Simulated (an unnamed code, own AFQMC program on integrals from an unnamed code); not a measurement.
# ZrS (singlet): AFQMC on the coupled-cluster ladder, def2-TZVPP, part 2 of 2

unnamed code, Gaussian basis, and an in-house AFQMC program on its integrals; all values are calculated; def2-TZVPP, frozen cores. Earlier steps stand in the parts before.

### 13 UHF

Contents of in.yaml:

```yaml
crystal:
  periodic: [false, false, false]
  atoms:
    - {symbol: Zr, position_ang: [0.000000, 0.000000, 0.000000]}
    - {symbol: S, position_ang: [0.000000, 0.000000, 2.143378]}
basis:
  gaussian: {orbitals: def2-TZVPP}
magnetization: {spin_polarized: true, initial_magnetization: 0}
hamiltonian: {xc: hf}
output: {orbitals: {seedname: orbitals}}
```

Launch:

```console
$ dft run in.yaml --threads 1 --pin off --events-out ev --progress --plain --max-ram 16896MiB --backend cuda --devices 0, --max-vram 18GiB
```

The program printed, shortened:

```text
Functional definition: HF
  name "HF"
  cite "Fock, Z. Phys. 61, 126 (1930) doi:10.1007/BF01340294"
  parent pbe
[...]
807 factors; their error is unknown
[...]
mean field -12083.28361169 eV, -444.0524823857 hartree, gradient 9.4e-6 eV, S^2 0.900840; 7 other end points of the search recorded, 0 dependent functions left out
reference -12083.28361169 eV, -444.0524823857 hartree; 14, 14 occupied and 84, 84 virtual orbitals, 807 factors
Total energy: -12083.28361169 eV, -444.0524823857 hartree
```

It took 7 s on 1 × NVIDIA H100 80GB HBM3 with 1 thread of AMD EPYC 7R13 (Zen 3), shared host; peak host memory 1.6 GiB.

From the report: ⟨S²⟩ of the determinant 0.901 (pure singlet: 0.00). The determinant is far from a pure spin state, so its energy mixes those of several spin states (harmless only where they are near-degenerate, as at dissociation).

### 14 CCSD(T) on UHF

Changes to in.yaml since step 13:

```diff
@@ -8,3 +8,2 @@
 magnetization: {spin_polarized: true, initial_magnetization: 0}
-hamiltonian: {xc: hf}
-output: {orbitals: {seedname: orbitals}}
+correlation: {method: ccsd_t, electrons: outside_noble_gas, hamiltonian_folder: ham}
```

Same command.

The program printed, shortened:

```text
Functional definition: HF
  name "HF"
  cite "Fock, Z. Phys. 61, 126 (1930) doi:10.1007/BF01340294"
  parent pbe
[...]
615 factors; integrals over basis functions are off by at most 1.4e-3 eV
[...]
mean field -12083.28374705 eV, -444.0524873603 hartree, gradient 7.5e-6 eV, S^2 0.900839; 37 other end points of the search recorded, 0 dependent functions left out
determinant -12083.28374705 eV, -444.0524873603 hartree, with singles and doubles -12090.63180516 eV, -444.3225235151 hartree
determinant -12083.13326984 eV, -444.0469574249 hartree, with singles and doubles -12090.31027144 eV, -444.3107073687 hartree
determinant -12082.22034256 eV, -444.0134079660 hartree, with singles and doubles -12089.40970227 eV, -444.2776120622 hartree
determinant -12082.01407433 eV, -444.0058277485 hartree, with singles and doubles -12089.12347366 eV, -444.2670933548 hartree
[...]
determinant -12083.13326984 eV, -444.0469574249 hartree, with singles and doubles -12090.31681558 eV, -444.3109478617 hartree
determinant -12082.82538962 eV, -444.0356430352 hartree, with singles and doubles -12090.67657832 eV, -444.3241688984 hartree
determinant -12081.41342837 eV, -443.9837544164 hartree, with singles and doubles -12088.89916602 eV, -444.2588502012 hartree
9 core orbitals not correlated: weight in the atoms' cores, before any rotation towards them, 0.991 or more for the frozen orbitals, at most 0.006 for the correlated occupied ones
reference -12083.28374705 eV, -444.0524873603 hartree; 5, 5 occupied and 84, 84 virtual orbitals, 615 factors
second order -6.98190085 eV of doubles, -0.00000000 eV of singles
cycle   1  -7.31659417 eV  change   -1.5e-6 eV  update   7.0e-6
perturbative correction -0.61311038 eV, -0.0225313908 hartree
WARN: the results are in doubt because among natural orbitals the method converges to other amplitudes
Total energy: -12091.21345160 eV, -444.3438986275 hartree
In doubt: among natural orbitals the method converges to other amplitudes
```

It took 43 s on 1 × NVIDIA H100 80GB HBM3 with 1 thread of AMD EPYC 7R13 (Zen 3), shared host; peak host memory 1.6 GiB.

From the report: ⟨S²⟩ of the determinant 0.901 (pure singlet: 0.00); correlation -7.9297 eV; T1 0.056; largest double amplitude 0.10. The determinant is far from a pure spin state, so its energy mixes those of several spin states (harmless only where they are near-degenerate, as at dissociation). Mind the lines of doubt at the end of the log.

This run also writes the integrals to the folder ham.

### 15 CCSDT(Q) on UHF

Changes to in.yaml since step 14:

```diff
@@ -8,2 +8,2 @@
 magnetization: {spin_polarized: true, initial_magnetization: 0}
-correlation: {method: ccsd_t, electrons: outside_noble_gas, hamiltonian_folder: ham}
+correlation: {method: ccsdt_q, electrons: outside_noble_gas}
```

Launched as before.

The program printed, shortened:

```text
Functional definition: HF
  name "HF"
  cite "Fock, Z. Phys. 61, 126 (1930) doi:10.1007/BF01340294"
  parent pbe
[...]
1190 factors; integrals over basis functions are off by at most 1.5e-7 eV
[...]
mean field -12083.28375847 eV, -444.0524877799 hartree, gradient 5.1e-6 eV, S^2 0.900840; 36 other end points of the search recorded, 0 dependent functions left out
determinant -12083.28375847 eV, -444.0524877799 hartree, with singles and doubles -12090.63164753 eV, -444.3225177222 hartree
determinant -12083.13327955 eV, -444.0469577815 hartree, with singles and doubles -12090.31018734 eV, -444.3107042783 hartree
determinant -12082.22035369 eV, -444.0134083749 hartree, with singles and doubles -12089.40947440 eV, -444.2776036880 hartree
determinant -12082.01408942 eV, -444.0058283029 hartree, with singles and doubles -12089.12346737 eV, -444.2670931235 hartree
[...]
determinant -12083.13327955 eV, -444.0469577815 hartree, with singles and doubles -12090.31681138 eV, -444.3109477070 hartree
determinant -12082.82539994 eV, -444.0356434146 hartree, with singles and doubles -12090.67620362 eV, -444.3241551285 hartree
determinant -12081.41344478 eV, -443.9837550194 hartree, with singles and doubles -12088.90015195 eV, -444.2588864332 hartree
9 core orbitals not correlated: weight in the atoms' cores, before any rotation towards them, 0.991 or more for the frozen orbitals, at most 0.006 for the correlated occupied ones
reference -12083.28375847 eV, -444.0524877799 hartree; 5, 5 occupied and 84, 84 virtual orbitals, 1190 factors
second order -6.98190700 eV of doubles, -0.00000000 eV of singles
cycle   1  -6.84610032 eV  change    1.4e-1 eV  update   1.7e-1
[...]
cycle  44  -7.94912005 eV  change   -5.4e-7 eV  update   3.1e-7
perturbative correction -0.05658497 eV, -0.0020794591 hartree
Total energy: -12091.28946349 eV, -444.3466920128 hartree
```

It took 67 s on 1 × NVIDIA H100 80GB HBM3 with 1 thread of AMD EPYC 7R13 (Zen 3), shared host; peak host memory 1.6 GiB.

From the report: ⟨S²⟩ of the determinant 0.901 (pure singlet: 0.00); correlation -8.0057 eV; T1 0.076; largest double amplitude 0.15. The determinant is far from a pure spin state, so its energy mixes those of several spin states (harmless only where they are near-degenerate, as at dissociation).

### 16 Phaseless AFQMC, CISD trial on UHF

It reads the integrals that the CCSD(T) run on this determinant wrote.

Launch:

```console
$ afqmc ham --method phaseless --trial cisd --walkers 1600 --populations 20 --least-time 60 --time-step 0.005 --steps-per-block 50 --equilibration-blocks 40 --max-blocks 4000 --target-error 0.00019 --factor-cut 1e-05 --start spin_pure --seed 4663 --release-times 0.24,0.6,1.2,2,3,4.2 --release-step 0.04 --release-every 3 --taylor-order 6
```

The program printed:

```text
orbitals 89  electrons 5 5  factors 609 of 615
reference energy -444.05248736 Eh
CCSD correlation -0.26888029 Eh in 22 cycles, weight of the determinant in the CISD state 0.7982
energy of the start -444.286195 Eh
 block  time / (1/Eh)  mean weight  energy / Eh
     1     0.250  1.0001  -444.299812
     2     0.500  0.9995  -444.310297
     3     0.750  1.0005  -444.318070
     4     1.000  0.9995  -444.324736
     5     1.250  0.9999  -444.329834
     6     1.500  0.9999  -444.333901
     7     1.750  1.0001  -444.337739
     8     2.000  0.9999  -444.342209
     9     2.250  1.0002  -444.342140
    10     2.500  0.9991  -444.342177
    17     4.250  1.0002  -444.345011
    25     6.250  0.9996  -444.346879
    33     8.250  0.9995  -444.344964
    41    10.250  0.9999  -444.346199
    49    12.250  0.9998  -444.348592
    57    14.250  1.0004  -444.343813
    65    16.250  1.0000  -444.344790
    73    18.250  1.0002  -444.346522
    81    20.250  0.9999  -444.343297
    89    22.250  1.0005  -444.340810
    97    24.250  1.0003  -444.343713
   105    26.250  1.0000  -444.341051
   113    28.250  0.9996  -444.347240
   121    30.250  1.0000  -444.344364
   129    32.250  0.9995  -444.343903
   137    34.250  0.9992  -444.346545
   145    36.250  1.0003  -444.342077
   153    38.250  1.0001  -444.345065
   161    40.250  0.9998  -444.343150
   169    42.250  0.9991  -444.343429
   177    44.250  1.0001  -444.341232
   185    46.250  1.0004  -444.344066
   193    48.250  0.9993  -444.345753
   201    50.250  1.0005  -444.344765
   209    52.250  0.9998  -444.341524
   217    54.250  1.0000  -444.338857
   225    56.250  0.9997  -444.343499
   233    58.250  1.0001  -444.343135
   241    60.250  0.9999  -444.341239
   249    62.250  1.0000  -444.344001
   257    64.250  1.0004  -444.342369
   265    66.250  0.9999  -444.347121
   273    68.250  1.0001  -444.343236
   281    70.250  1.0000  -444.342042
   289    72.250  0.9996  -444.343128
   297    74.250  0.9997  -444.342207
   305    76.250  1.0001  -444.341728
   313    78.250  0.9990  -444.342726
   321    80.250  0.9998  -444.345723
   329    82.250  0.9999  -444.343780
error from the spread of 20 populations
released: time / (1/Eh)  energy / Eh  error  mean overlap
  0.24  -444.344855  0.000219  0.9993
  0.60  -444.345443  0.000254  0.9976
  1.20  -444.349679  0.003477  0.9942
  2.00  -444.346848  0.000396  0.9889
  3.00  -444.344656  0.000889  0.9887
  4.20  -444.347789  0.001280  0.9800
energy -444.344000 +/- 0.000279 Eh
```

Energy -12091.2162 ± 0.0076 eV. Caveats: constraint bias not in the error; other amplitudes.

### 17 Phaseless AFQMC, single-determinant trial on UHF

It reads the integrals that the CCSD(T) run on this determinant wrote.

Launch:

```console
$ afqmc ham --method phaseless --trial hf --walkers 1600 --populations 20 --least-time 40 --time-step 0.005 --steps-per-block 20 --equilibration-blocks 160 --max-blocks 4000 --target-error 0.0009500000000000001 --factor-cut 1e-05 --start spin_pure --seed 9694 --taylor-order 6
```

The program printed:

```text
orbitals 89  electrons 5 5  factors 609 of 615
reference energy -444.05248736 Eh
CCSD correlation -0.26888029 Eh in 22 cycles, weight of the determinant in the CISD state 0.7982
energy of the start -444.048026 Eh
 block  time / (1/Eh)  mean weight  energy / Eh
     1     0.100  1.0010  -444.101112
     2     0.200  1.0012  -444.140011
     3     0.300  1.0013  -444.170674
     4     0.400  1.0014  -444.192729
     5     0.500  1.0015  -444.214670
     6     0.600  1.0011  -444.231733
     7     0.700  1.0008  -444.245426
     8     0.800  1.0006  -444.257200
     9     0.900  1.0007  -444.268132
    10     1.000  1.0009  -444.279832
    16     1.600  1.0005  -444.306570
    31     3.100  1.0001  -444.335308
    46     4.600  0.9997  -444.336872
    61     6.100  0.9994  -444.342187
    76     7.600  0.9998  -444.345966
    91     9.100  1.0000  -444.337763
   106    10.600  0.9999  -444.341308
   121    12.100  1.0000  -444.335989
   136    13.600  1.0004  -444.343645
   151    15.100  0.9998  -444.344251
   166    16.600  1.0001  -444.348809
   181    18.100  1.0003  -444.357807
   196    19.600  1.0003  -444.357512
   211    21.100  1.0002  -444.358716
   226    22.600  1.0003  -444.342465
   241    24.100  1.0004  -444.356707
   256    25.600  1.0002  -444.333397
   271    27.100  1.0001  -444.341796
   286    28.600  0.9997  -444.338625
   301    30.100  1.0009  -444.339826
   316    31.600  1.0003  -444.332667
   331    33.100  1.0001  -444.338511
   346    34.600  0.9996  -444.332179
   361    36.100  0.9997  -444.333504
   376    37.600  1.0001  -444.343618
   391    39.100  1.0004  -444.335761
   406    40.600  0.9991  -444.328562
   421    42.100  1.0003  -444.340346
   436    43.600  0.9996  -444.340155
   451    45.100  1.0004  -444.340263
   466    46.600  1.0005  -444.331204
   481    48.100  0.9999  -444.332709
   496    49.600  0.9999  -444.338747
   511    51.100  1.0001  -444.351998
   526    52.600  1.0003  -444.329230
   541    54.100  0.9995  -444.338421
   556    55.600  0.9995  -444.328033
   571    57.100  1.0006  -444.349769
   586    58.600  0.9999  -444.334426
error from the spread of 20 populations
energy -444.341412 +/- 0.000947 Eh
```

Energy -12091.1458 ± 0.0258 eV. The run doesn't count as converged. Caveats: constraint bias not in the error; halves of the run differ; other amplitudes.

### 18 Free-projection AFQMC, CISD trial on UHF

It reads the integrals that the CCSD(T) run on this determinant wrote.

Launch:

```console
$ afqmc ham --method free --trial cisd --walkers 1600 --time-step 0.03 --max-blocks 4000 --target-error 0.00038 --factor-cut 1e-05 --seed 6319 --times 0,0.21,0.42,0.81,1.2,1.8,2.4,3 --taylor-order 8
```

The program printed:

```text
orbitals 89  electrons 5 5  factors 609 of 615
reference energy -444.05248736 Eh
CCSD correlation -0.26888029 Eh in 22 cycles, weight of the determinant in the CISD state 0.7982
repeat  energy at the last time / Eh  error
    10  -444.344614  0.000647
    20  -444.344902  0.000442
    30  -444.344614  0.000371
time / (1/Eh)  energy / Eh  error  mean overlap
  0.00  -444.321362  0.000093  1.2530
  0.21  -444.329800  0.000125  1.2550
  0.42  -444.334501  0.000147  1.2534
  0.81  -444.338822  0.000119  1.2629
  1.20  -444.341215  0.000168  1.2675
  1.80  -444.343097  0.000273  1.2798
  2.40  -444.344002  0.000320  1.2850
  3.00  -444.344644  0.000360  1.3013
energy -444.344644 +/- 0.000360 Eh
```

Energy -12091.2337 ± 0.0098 eV. The run doesn't count as converged. Caveats: remainder of the start not in the error; start not forgotten; start is not spin pure; other amplitudes.

### 19 AFQMC on the ladder

On the RHF determinant, counted from CCSDT(Q) (a yardstick, not exact):

```
                                                              level  energy (eV)  from CCSDT(Q) (kJ/mol)  statistical error (kJ/mol)
                                                                 HF  -12082.8254                  +820.5                                     
                                                                MP2  -12090.3216                   +97.3                                     
                                                               CCSD  -12090.5889                   +71.5                                     
                                                            CCSD(T)  -12091.2646                    +6.3                                     
                                                           CCSDT(Q)  -12091.3295                     0.0                                     
              Phaseless AFQMC, CISD trial, step 0.005, 1600 walkers  -12091.2363                    +9.0                         0.5
Phaseless AFQMC, single-determinant trial, step 0.005, 1600 walkers  -12091.3706                    -4.0                         2.4
```

On the UHF determinant, counted from CCSDT(Q) (a yardstick, not exact):

```
                                                level  energy (eV)  from CCSDT(Q) (kJ/mol)  statistical error (kJ/mol)
                                                   HF  -12083.2837                  +772.4                                     
                                                  MP2  -12090.2656                   +98.8                                     
                                                 CCSD  -12090.6003                   +66.5                                     
                                              CCSD(T)  -12091.2135                    +7.3                                     
                                             CCSDT(Q)  -12091.2895                     0.0                                     
Phaseless AFQMC, CISD trial, step 0.005, 1600 walkers  -12091.2162                    +7.1                         0.7
```

The functionals' totals stand on their own zeros and serve differences with other points: PBE -12110.962 eV; r2SCAN -12115.000 eV; PBE0 -12110.953 eV; B3LYP -12116.030 eV; wB97M-V -12112.088 eV; B2PLYP -12107.446 eV.

### 20 What came out

This closing draws on all 2 parts.

```
                                                      quantity              value
                                  CCSD(T) on RHF from CCSDT(Q)        +6.3 kJ/mol
              Phaseless AFQMC, CISD trial on RHF from CCSDT(Q)  +9.0 ± 0.5 kJ/mol
Phaseless AFQMC, single-determinant trial on RHF from CCSDT(Q)  -4.0 ± 2.4 kJ/mol
                                  CCSD(T) on UHF from CCSDT(Q)        +7.3 kJ/mol
              Phaseless AFQMC, CISD trial on UHF from CCSDT(Q)  +7.1 ± 0.7 kJ/mol
```

**Reading.** On RHF the phaseless walk with the CISD trial lies +9.0 kJ/mol from CCSDT(Q), 16 times its error bar. A single-determinant trial moves the result by -13.0 kJ/mol. On UHF the phaseless walk with the CISD trial lies +7.1 kJ/mol from CCSDT(Q), 10 times its error bar. Error bars are statistical and leave out the constraint, the time step and what remains of the start. Zr carries a core potential, and spin-orbit coupling is left out.
